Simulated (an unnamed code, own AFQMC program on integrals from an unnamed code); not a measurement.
# AuH2O (quartet): quantum Monte Carlo beside coupled cluster as a fragment species, def2-TZVP

Aim: compute AuH2O (quartet) with auxiliary-field quantum Monte Carlo on the same integrals as coupled cluster, and set the energies side by side.

Computed with the unnamed code, Gaussian basis, and an in-house AFQMC program on its integrals; all values are calculated. Level: def2-TZVP, frozen cores.

The runs, in order: PBE (unrestricted); r2SCAN (unrestricted); PBE0 (unrestricted); B3LYP (unrestricted); CCSD(T) on UHF; wB97M-V (unrestricted); B2PLYP (unrestricted); CCSD(T) on UHF; CCSD(T) on UHF; Phaseless AFQMC, CISD trial on UHF.

**1. What is computed**

The geometry is a PBE0/def2-SVP stationary point (not a proven minimum). No spin-orbit coupling is included. Elements past krypton take def2 core potentials.

4 atoms, charge 0, spin multiplicity 4.

Atoms are counted from 1 here; the program's logs count them from 0.

Bond lengths: Au1–O2 2.270 Å, O2–H3 0.995 Å, O2–H4 0.997 Å. Angles: Au1–O2–H3 95.1°, Au1–O2–H4 94.0°, H3–O2–H4 100.2°.

**2. PBE (unrestricted)**

in.yaml

```yaml
crystal:
  periodic: [false, false, false]
  atoms:
    - {symbol: Au, position_ang: [0.264833, -0.257510, 0.034062]}
    - {symbol: O, position_ang: [1.739891, -1.885640, 0.604369]}
    - {symbol: H, position_ang: [1.046407, -2.529662, 0.910644]}
    - {symbol: H, position_ang: [1.980419, -1.459978, 1.472925]}
basis:
  gaussian: {orbitals: def2-TZVP}
magnetization: {spin_polarized: true, initial_magnetization: 3}
hamiltonian: {xc: {name: PBE}}
output: {orbitals: {seedname: orbitals}}
```

Launch:

```
> dft run in.yaml --threads 1 --pin off --events-out ev --progress --plain --max-ram 8192MiB --backend cpu
```

What it wrote:

```text
Functional definition: PBE
  name "PBE"
  cite "Perdew, Burke & Ernzerhof, Phys. Rev. Lett. 77, 3865 (1996) doi:10.1103/PhysRevLett.77.3865"
  parent pbe
  parameter kappa = 0.804
  parameter beta = 0.06672455060314922
  exchange = pbe_x(kappa = kappa, mu = beta*pi^2/3)
  correlation = pbe_c(beta = beta)
597 factors; their error is unknown
mean field evaluation 1: about -5759.5344 eV, gradient 4.3e1 eV
mean field evaluation 2: about -5642.4204 eV, gradient 1.4e2 eV
mean field evaluation 4: about -5764.7819 eV, gradient 2.0e1 eV
mean field evaluation 8: about -5766.8628 eV, gradient 5.4e-2 eV
mean field evaluation 16: about -5766.8539 eV, gradient 2.0e-4 eV
mean field evaluation 32: about -5765.4168 eV, gradient 8.4e0 eV
mean field evaluation 64: about -5766.3079 eV, gradient 1.3e0 eV
mean field -5766.85393282 eV, -211.9279731172 hartree, gradient 4.3e-6 eV, S^2 3.752013; 10 other end points of the search recorded, 0 dependent functions left out
reference -5766.85397381 eV, -211.9279746233 hartree; 16, 13 occupied and 67, 70 virtual orbitals, 597 factors
Total energy: -5766.85397381 eV, -211.9279746233 hartree
```

Wall time 5.5 s (1 thread of AMD EPYC 7R13 (Zen 3), shared host); peak memory 2.8 GiB.

From the report: ⟨S²⟩ of the determinant 3.752 (pure quartet: 3.75).

**3. r2SCAN (unrestricted)**

Edit in.yaml of step 2 so:

```diff
@@ -10,3 +10,2 @@
 magnetization: {spin_polarized: true, initial_magnetization: 3}
-hamiltonian: {xc: {name: PBE}}
-output: {orbitals: {seedname: orbitals}}
+hamiltonian: {xc: {name: r2SCAN}}
```

Same command.

What it wrote, cut to the lines that bear on the results:

```text
Functional definition: r2SCAN
  name "r2SCAN"
  cite "Furness, Kaplan, Ning, Perdew & Sun, J. Phys. Chem. Lett. 11, 8208 (2020) doi:10.1021/acs.jpclett.0c02405"
  cite "Furness, Kaplan, Ning, Perdew & Sun, J. Phys. Chem. Lett. 11, 9248 (2020) doi:10.1021/acs.jpclett.0c03077"
  parent r2scan
[...]
597 factors; their error is unknown
[...]
mean field -5768.41278616 eV, -211.9852599209 hartree, gradient 1.6e-5 eV, S^2 3.755318; 10 other end points of the search recorded, 0 dependent functions left out
reference -5768.41280293 eV, -211.9852605371 hartree; 16, 13 occupied and 67, 70 virtual orbitals, 597 factors
Total energy: -5768.41280293 eV, -211.9852605371 hartree
```

Wall time 13 s (1 thread of AMD EPYC 7R13 (Zen 3), shared host); peak memory 2.8 GiB.

From the report: ⟨S²⟩ of the determinant 3.755 (pure quartet: 3.75).

**4. PBE0 (unrestricted)**

Edit in.yaml of step 3 so:

```diff
@@ -10,2 +10,3 @@
 magnetization: {spin_polarized: true, initial_magnetization: 3}
-hamiltonian: {xc: {name: r2SCAN}}
+hamiltonian: {xc: {name: PBE0}}
+output: {orbitals: {seedname: orbitals}}
```

Same command.

What it wrote:

```text
Functional definition: PBE0
  name "PBE0"
  cite "Adamo & Barone, J. Chem. Phys. 110, 6158 (1999) doi:10.1063/1.478522"
  cite "Perdew, Burke & Ernzerhof, Phys. Rev. Lett. 77, 3865 (1996) doi:10.1103/PhysRevLett.77.3865"
  parent pbe
  parameter a = 0.25
  parameter kappa = 0.804
  parameter beta = 0.06672455060314922
  exchange = (1 - a)*pbe_x(kappa = kappa, mu = beta*pi^2/3) + a*exact_x
  correlation = pbe_c(beta = beta)
650 factors; their error is unknown
mean field evaluation 1: about -5760.4162 eV, gradient 3.6e1 eV
mean field evaluation 2: about -5707.7763 eV, gradient 1.0e2 eV
mean field evaluation 4: about -5765.2006 eV, gradient 6.8e0 eV
mean field evaluation 8: about -5765.3826 eV, gradient 1.6e-1 eV
mean field evaluation 16: about -5765.4255 eV, gradient 8.3e-3 eV
mean field evaluation 32: about -5765.4255 eV, gradient 5.5e-5 eV
mean field -5765.42552485 eV, -211.8754800925 hartree, gradient 7.3e-6 eV, S^2 3.754007; 7 other end points of the search recorded, 0 dependent functions left out
reference -5765.42555589 eV, -211.8754812332 hartree; 16, 13 occupied and 67, 70 virtual orbitals, 650 factors
Total energy: -5765.42555589 eV, -211.8754812332 hartree
```

Wall time 7 s (1 thread of AMD EPYC 7R13 (Zen 3), shared host); peak memory 2.8 GiB.

From the report: ⟨S²⟩ of the determinant 3.754 (pure quartet: 3.75).

**5. B3LYP (unrestricted)**

Edit in.yaml of step 4 so:

```diff
@@ -10,3 +10,2 @@
 magnetization: {spin_polarized: true, initial_magnetization: 3}
-hamiltonian: {xc: {name: PBE0}}
-output: {orbitals: {seedname: orbitals}}
+hamiltonian: {xc: {name: B3LYP}}
```

Same command.

What it wrote, cut to the lines that bear on the results:

```text
Functional definition: B3LYP
  name "B3LYP"
  cite "Stephens, Devlin, Chabalowski & Frisch, J. Phys. Chem. 98, 11623 (1994) doi:10.1021/j100096a001"
  cite "Becke, Phys. Rev. A 38, 3098 (1988) doi:10.1103/PhysRevA.38.3098"
  cite "Lee, Yang & Parr, Phys. Rev. B 37, 785 (1988) doi:10.1103/PhysRevB.37.785"
  cite "Vosko, Wilk & Nusair, Can. J. Phys. 58, 1200 (1980) doi:10.1139/p80-159"
[...]
629 factors; their error is unknown
[...]
mean field -5769.25763112 eV, -212.0163074004 hartree, gradient 1.8e-5 eV, S^2 3.753112; 8 other end points of the search recorded, 0 dependent functions left out
reference -5769.25783936 eV, -212.0163150530 hartree; 16, 13 occupied and 67, 70 virtual orbitals, 629 factors
Total energy: -5769.25783936 eV, -212.0163150530 hartree
```

It took 6 s on 1 thread of AMD EPYC 7R13 (Zen 3), shared host; peak memory 2.8 GiB.

From the report: ⟨S²⟩ of the determinant 3.753 (pure quartet: 3.75).

**6. CCSD(T) on UHF**

Edit in.yaml of step 5 so:

```diff
@@ -10,2 +10,2 @@
 magnetization: {spin_polarized: true, initial_magnetization: 3}
-hamiltonian: {xc: {name: B3LYP}}
+correlation: {method: ccsd_t, electrons: outside_noble_gas, hamiltonian_folder: ham}
```

Launch:

```
> dft run in.yaml --threads 1 --pin off --events-out ev --progress --plain --max-ram 24576MiB --backend cuda --devices 0, --max-vram 18GiB
```

What it wrote, cut to the lines that bear on the results:

```text
Functional definition: HF
  name "HF"
  cite "Fock, Z. Phys. 61, 126 (1930) doi:10.1007/BF01340294"
  parent pbe
[...]
680 factors; integrals over basis functions are off by at most 1.3e-3 eV
[...]
mean field -5732.29044649 eV, -210.6577884225 hartree, gradient 2.7e-6 eV, S^2 3.756955; 19 other end points of the search recorded, 0 dependent functions left out
determinant -5732.29044649 eV, -210.6577884225 hartree, with singles and doubles -5745.94527635 eV, -211.1595941642 hartree
determinant -5732.24140778 eV, -210.6559862832 hartree, with singles and doubles -5745.84393629 eV, -211.1558699859 hartree
determinant -5731.82189941 eV, -210.6405696349 hartree, with singles and doubles -5745.32220410 eV, -211.1366966815 hartree
determinant -5731.70006765 eV, -210.6360924003 hartree, with singles and doubles -5745.27941785 eV, -211.1351243156 hartree
[...]
determinant -5731.60090502 eV, -210.6324482409 hartree, with singles and doubles -5745.15984338 eV, -211.1307300349 hartree
determinant -5731.42024234 eV, -210.6258090097 hartree, with singles and doubles -5745.25730923 eV, -211.1343118388 hartree
determinant -5732.29044649 eV, -210.6577884225 hartree, with singles and doubles -5745.95310949 eV, -211.1598820270 hartree
determinant -5732.24140778 eV, -210.6559862832 hartree, with singles and doubles -5745.83614424 eV, -211.1555836333 hartree
5 core orbitals not correlated: weight in the atoms' cores, before any rotation towards them, 0.999 or more for the frozen orbitals, at most 0.000 for the correlated occupied ones
reference -5732.29044649 eV, -210.6577884225 hartree; 11, 8 occupied and 67, 70 virtual orbitals, 680 factors
second order -13.61537269 eV of doubles, -0.00000000 eV of singles
cycle   1  -13.66266146 eV  change    1.5e-6 eV  update   4.8e-6
perturbative correction -0.37752513 eV, -0.0138737925 hartree
Total energy: -5746.33063308 eV, -211.1737557628 hartree
```

It took 62 s on 1 × NVIDIA H100 80GB HBM3 with 1 thread of AMD EPYC 7R13 (Zen 3), shared host; peak host memory 2.8 GiB.

From the report: ⟨S²⟩ of the determinant 3.757 (pure quartet: 3.75); correlation -14.0402 eV; T1 0.036; largest double amplitude 0.06.

This run also writes the integrals to the folder ham.

**7. wB97M-V (unrestricted)**

Edit in.yaml of step 6 so:

```diff
@@ -10,2 +10,3 @@
 magnetization: {spin_polarized: true, initial_magnetization: 3}
-correlation: {method: ccsd_t, electrons: outside_noble_gas, hamiltonian_folder: ham}
+hamiltonian: {xc: {name: wB97M-V}}
+output: {orbitals: {seedname: orbitals}}
```

Launch:

```
> dft run in.yaml --threads 1 --pin off --events-out ev --progress --plain --max-ram 8192MiB --backend cpu
```

What it wrote, cut to the lines that bear on the results:

```text
Functional definition: wB97M-V
  name "wB97M-V"
  cite "Mardirossian & Head-Gordon, J. Chem. Phys. 144, 214110 (2016) doi:10.1063/1.4952647"
  cite "Becke, J. Chem. Phys. 107, 8554 (1997) doi:10.1063/1.475007"
  cite "Vydrov & Van Voorhis, J. Chem. Phys. 133, 244103 (2010) doi:10.1063/1.3521275"
  # Of w^i u^j: cxij and so on, Table III.
[...]
  gx(w, u) = 1 - cx + cx01*u + cx10*w
  gss(w, u) = css00 + css04*u^4 + css10*w + css20*w^2 + css43*w^4*u^3
  gos(w, u) = cos00 + cos10*w + (cos20 + cos21*u)*w^2 + (cos60 + cos61*u)*w^6
[...]
      + integral(e_c_pw_mod_opposite_spin*gos(b97_w_opposite, b97_u_opposite)) + vv10(b, c)
600 factors; their error is unknown
149 factors; integrals over basis functions are off by at most 2.3e-5 eV
[...]
mean field -5764.38050240 eV, -211.8370762257 hartree, gradient 7.5e-6 eV, S^2 3.753715; 6 other end points of the search recorded, 0 dependent functions left out
reference -5764.38053958 eV, -211.8370775922 hartree; 16, 13 occupied and 67, 70 virtual orbitals, 600 factors
Total energy: -5764.38053958 eV, -211.8370775922 hartree
```

It took 34 s on 1 thread of AMD EPYC 7R13 (Zen 3), shared host; peak memory 2.8 GiB.

From the report: ⟨S²⟩ of the determinant 3.754 (pure quartet: 3.75).

**8. B2PLYP (unrestricted)**

Edit in.yaml of step 7 so:

```diff
@@ -10,3 +10,3 @@
 magnetization: {spin_polarized: true, initial_magnetization: 3}
-hamiltonian: {xc: {name: wB97M-V}}
-output: {orbitals: {seedname: orbitals}}
+hamiltonian: {xc: {name: B2PLYP}}
+correlation: {electrons: outside_noble_gas}
```

Launched as before.

What it wrote, cut to the lines that bear on the results:

```text
Functional definition: B2PLYP
  name "B2PLYP"
  cite "Grimme, J. Chem. Phys. 124, 034108 (2006) doi:10.1063/1.2148954"
  cite "Becke, Phys. Rev. A 38, 3098 (1988) doi:10.1103/PhysRevA.38.3098"
  cite "Lee, Yang & Parr, Phys. Rev. B 37, 785 (1988) doi:10.1103/PhysRevB.37.785"
[...]
680 factors; integrals over basis functions are off by at most 1.3e-3 eV
[...]
mean field -5755.33565316 eV, -211.5046841471 hartree, gradient 3.9e-7 eV, S^2 3.755338; 7 other end points of the search recorded, 0 dependent functions left out
5 core orbitals not correlated: weight in the atoms' cores, before any rotation towards them, 1.000 or more for the frozen orbitals, at most 0.000 for the correlated occupied ones
reference -5755.33578238 eV, -211.5046888957 hartree; 11, 8 occupied and 67, 70 virtual orbitals, 680 factors
second order -16.71254185 eV of doubles, -0.00000000 eV of singles
Total energy: -5759.84816868 eV, -211.6705160336 hartree
```

Wall time 17 s (1 thread of AMD EPYC 7R13 (Zen 3), shared host); peak memory 2.8 GiB.

From the report: ⟨S²⟩ of the determinant 3.755 (pure quartet: 3.75).

**9. CCSD(T) on UHF**

Edit in.yaml of step 8 so:

```diff
@@ -8,5 +8,4 @@
 basis:
-  gaussian: {orbitals: def2-TZVP}
+  gaussian: {orbitals: def2-TZVPP}
 magnetization: {spin_polarized: true, initial_magnetization: 3}
-hamiltonian: {xc: {name: B2PLYP}}
-correlation: {electrons: outside_noble_gas}
+correlation: {method: ccsd_t, electrons: outside_noble_gas}
```

Launch:

```
> dft run in.yaml --threads 1 --pin off --events-out ev --progress --plain --max-ram 24576MiB --backend cuda --devices 0, --max-vram 18GiB
```

What it wrote, cut to the lines that bear on the results:

```text
Functional definition: HF
  name "HF"
  cite "Fock, Z. Phys. 61, 126 (1930) doi:10.1007/BF01340294"
  parent pbe
[...]
754 factors; integrals over basis functions are off by at most 8.0e-4 eV
[...]
mean field -5732.44198140 eV, -210.6633572276 hartree, gradient 3.5e-8 eV, S^2 3.757633; 16 other end points of the search recorded, 0 dependent functions left out
determinant -5732.44198140 eV, -210.6633572276 hartree, with singles and doubles -5748.21062893 eV, -211.2428443359 hartree
determinant -5732.40273867 eV, -210.6619150839 hartree, with singles and doubles -5748.12130979 eV, -211.2395619184 hartree
determinant -5731.98609553 eV, -210.6466037311 hartree, with singles and doubles -5747.60172810 eV, -211.2204676435 hartree
determinant -5731.57424688 eV, -210.6314685722 hartree, with singles and doubles -5747.55803612 eV, -211.2188619928 hartree
determinant -5732.44198140 eV, -210.6633572276 hartree, with singles and doubles -5748.18166458 eV, -211.2417799160 hartree
determinant -5732.40273867 eV, -210.6619150839 hartree, with singles and doubles -5748.07301654 eV, -211.2377871740 hartree
5 core orbitals not correlated: weight in the atoms' cores, before any rotation towards them, 0.999 or more for the frozen orbitals, at most 0.000 for the correlated occupied ones
reference -5732.44198140 eV, -210.6633572276 hartree; 11, 8 occupied and 99, 102 virtual orbitals, 754 factors
second order -16.00606395 eV of doubles, -0.00000000 eV of singles
cycle   1  -15.73968181 eV  change    1.4e-6 eV  update   6.6e-6
perturbative correction -0.57979762 eV, -0.0213071694 hartree
Total energy: -5748.76146082 eV, -211.2630870345 hartree
```

Wall time 66 s (1 × NVIDIA H100 80GB HBM3 with 1 thread of AMD EPYC 7R13 (Zen 3), shared host); peak host memory 2.8 GiB.

From the report: ⟨S²⟩ of the determinant 3.758 (pure quartet: 3.75); correlation -16.3195 eV; T1 0.039; largest double amplitude 0.05.

**10. CCSD(T) on UHF**

Edit in.yaml of step 9 so:

```diff
@@ -8,3 +8,3 @@
 basis:
-  gaussian: {orbitals: def2-TZVPP}
+  gaussian: {orbitals: "def2-QZVPP.json"}
 magnetization: {spin_polarized: true, initial_magnetization: 3}
```

The command is unchanged.

What it wrote, cut to the lines that bear on the results:

```text
Functional definition: HF
  name "HF"
  cite "Fock, Z. Phys. 61, 126 (1930) doi:10.1007/BF01340294"
  parent pbe
[...]
1299 factors; integrals over basis functions are off by at most 5.2e-4 eV
[...]
mean field -5732.83530934 eV, -210.6778117629 hartree, gradient 2.2e-8 eV, S^2 3.758063; 20 other end points of the search recorded, 0 dependent functions left out
determinant -5732.83530934 eV, -210.6778117629 hartree, with singles and doubles -5749.77958298 eV, -211.3005023338 hartree
determinant -5732.83161603 eV, -210.6776760362 hartree, with singles and doubles -5749.77900463 eV, -211.3004810799 hartree
determinant -5732.82666787 eV, -210.6774941947 hartree, with singles and doubles -5749.75284250 eV, -211.2995196394 hartree
determinant -5732.44851427 eV, -210.6635973061 hartree, with singles and doubles -5749.31449737 eV, -211.2834107529 hartree
[...]
determinant -5732.83530934 eV, -210.6778117629 hartree, with singles and doubles -5749.62371328 eV, -211.2947742280 hartree
determinant -5732.83161603 eV, -210.6776760362 hartree, with singles and doubles -5749.62428233 eV, -211.2947951402 hartree
determinant -5732.82666787 eV, -210.6774941947 hartree, with singles and doubles -5749.58844435 eV, -211.2934781190 hartree
determinant -5732.44851427 eV, -210.6635973061 hartree, with singles and doubles -5749.15503778 eV, -211.2775507212 hartree
[...]
5 core orbitals not correlated: weight in the atoms' cores, before any rotation towards them, 0.999 or more for the frozen orbitals, at most 0.000 for the correlated occupied ones
reference -5732.83530934 eV, -210.6778117629 hartree; 11, 8 occupied and 189, 192 virtual orbitals, 1299 factors
second order -17.21737394 eV of doubles, -0.00000000 eV of singles
cycle   1  -16.78840364 eV  change    3.0e-7 eV  update   4.9e-6
perturbative correction -0.69433671 eV, -0.0255164036 hartree
Total energy: -5750.31804969 eV, -211.3202906205 hartree
```

Wall time 2.5 min (1 × NVIDIA H100 80GB HBM3 with 1 thread of AMD EPYC 7R13 (Zen 3), shared host); peak host memory 2.8 GiB.

From the report: ⟨S²⟩ of the determinant 3.758 (pure quartet: 3.75); correlation -17.4827 eV; T1 0.033; largest double amplitude 0.04.

**11. Phaseless AFQMC, CISD trial on UHF**

It reads the integrals that the CCSD(T) run on this determinant wrote.

Launch:

```
> afqmc ham --method phaseless --trial cisd --walkers 3200 --populations 20 --least-time 60 --time-step 0.005 --steps-per-block 50 --equilibration-blocks 40 --max-blocks 4000 --target-error 0.00026 --factor-cut 1e-05 --start spin_pure --seed 3265 --release-times 0.24,0.6,1.2,1.8,2.6 --release-step 0.04 --release-every 4 --taylor-order 6
```

What it wrote:

```text
orbitals 78  electrons 11 8  factors 612 of 680
reference energy -210.65778842 Eh
CCSD correlation -0.50209348 Eh in 30 cycles, weight of the determinant in the CISD state 0.8320
energy of the start -211.159520 Eh
 block  time / (1/Eh)  mean weight  energy / Eh
     1     0.250  0.9990  -211.152998
     2     0.500  1.0003  -211.160816
     3     0.750  0.9996  -211.166392
     4     1.000  0.9996  -211.169382
     5     1.250  1.0002  -211.169414
     6     1.500  1.0004  -211.170848
     7     1.750  0.9998  -211.171797
     8     2.000  1.0000  -211.172880
     9     2.250  1.0003  -211.174564
    10     2.500  0.9995  -211.172542
    11     2.750  1.0004  -211.172062
    13     3.250  0.9995  -211.171796
    15     3.750  1.0000  -211.173017
    17     4.250  1.0004  -211.173726
    19     4.750  0.9999  -211.174267
    21     5.250  1.0001  -211.172304
    23     5.750  1.0000  -211.174354
    25     6.250  0.9999  -211.172915
    27     6.750  0.9999  -211.171282
    29     7.250  0.9997  -211.174317
    31     7.750  1.0005  -211.174173
    33     8.250  1.0005  -211.175766
    35     8.750  1.0001  -211.176860
    37     9.250  1.0000  -211.175212
    39     9.750  0.9995  -211.175039
    41    10.250  1.0005  -211.176090
    43    10.750  0.9999  -211.175968
    45    11.250  1.0000  -211.174335
    47    11.750  1.0001  -211.174216
    49    12.250  0.9996  -211.174232
    51    12.750  0.9998  -211.174990
    53    13.250  1.0006  -211.175272
    55    13.750  1.0002  -211.175844
    57    14.250  1.0004  -211.175840
    59    14.750  0.9993  -211.174332
    61    15.250  1.0002  -211.175648
    63    15.750  0.9998  -211.173886
    65    16.250  1.0000  -211.176623
    67    16.750  1.0008  -211.175355
    69    17.250  0.9998  -211.176497
    71    17.750  1.0000  -211.173784
    73    18.250  0.9998  -211.176211
    75    18.750  1.0002  -211.173221
    77    19.250  1.0000  -211.173755
    79    19.750  1.0002  -211.175074
    81    20.250  1.0001  -211.177437
    83    20.750  1.0005  -211.175827
    85    21.250  1.0004  -211.175212
    87    21.750  0.9992  -211.175254
    89    22.250  0.9995  -211.172678
    91    22.750  1.0001  -211.173150
    93    23.250  0.9999  -211.172637
    95    23.750  1.0000  -211.174168
    97    24.250  0.9998  -211.174822
    99    24.750  0.9995  -211.171016
   101    25.250  0.9995  -211.173433
   103    25.750  1.0005  -211.172887
   105    26.250  1.0003  -211.170354
   107    26.750  0.9994  -211.173014
   109    27.250  0.9998  -211.173922
error from the spread of 20 populations
released: time / (1/Eh)  energy / Eh  error  mean overlap
  0.24  -211.174981  0.000362  0.9963
  0.60  -211.175085  0.000399  0.9928
  1.20  -211.175326  0.000402  0.9888
  1.80  -211.175756  0.000485  0.9828
  2.60  -211.175608  0.001250  0.9667
energy -211.174502 +/- 0.000223 Eh
```

Hardware: 1 × NVIDIA H100 80GB HBM3 with 2 threads of AMD EPYC 7R13 (Zen 3), shared host.

Energy -5746.3509 ± 0.0061 eV. Caveats: constraint bias not in the error.

**12. AFQMC on the ladder**

On the UHF determinant, counted from CCSD(T) (a yardstick, not exact):

```tsv
level	energy (eV)	from CCSD(T) (kcal/mol)	statistical error (kcal/mol)
HF	-5732.2904	+323.77	
MP2	-5745.9058	+9.80	
CCSD	-5745.9531	+8.71	
CCSD(T)	-5746.3306	0.00	
Phaseless AFQMC, CISD trial, step 0.005, 3200 walkers	-5746.3509	-0.47	0.14
```

The functionals' totals stand on their own zeros and serve differences with other points: PBE -5766.854 eV; r2SCAN -5768.413 eV; PBE0 -5765.426 eV; B3LYP -5769.258 eV; wB97M-V -5764.381 eV; B2PLYP -5759.848 eV.

**13. Results**

```
                                       quantity                  value
Phaseless AFQMC, CISD trial on UHF from CCSD(T)  -0.47 ± 0.14 kcal/mol
```

In words: On UHF the phaseless walk with the CISD trial lies -0.47 kcal/mol from CCSD(T), 3 times its error bar. Error bars are statistical and leave out the constraint, the time step and what remains of the start. Au carries a core potential, and spin-orbit coupling is left out.
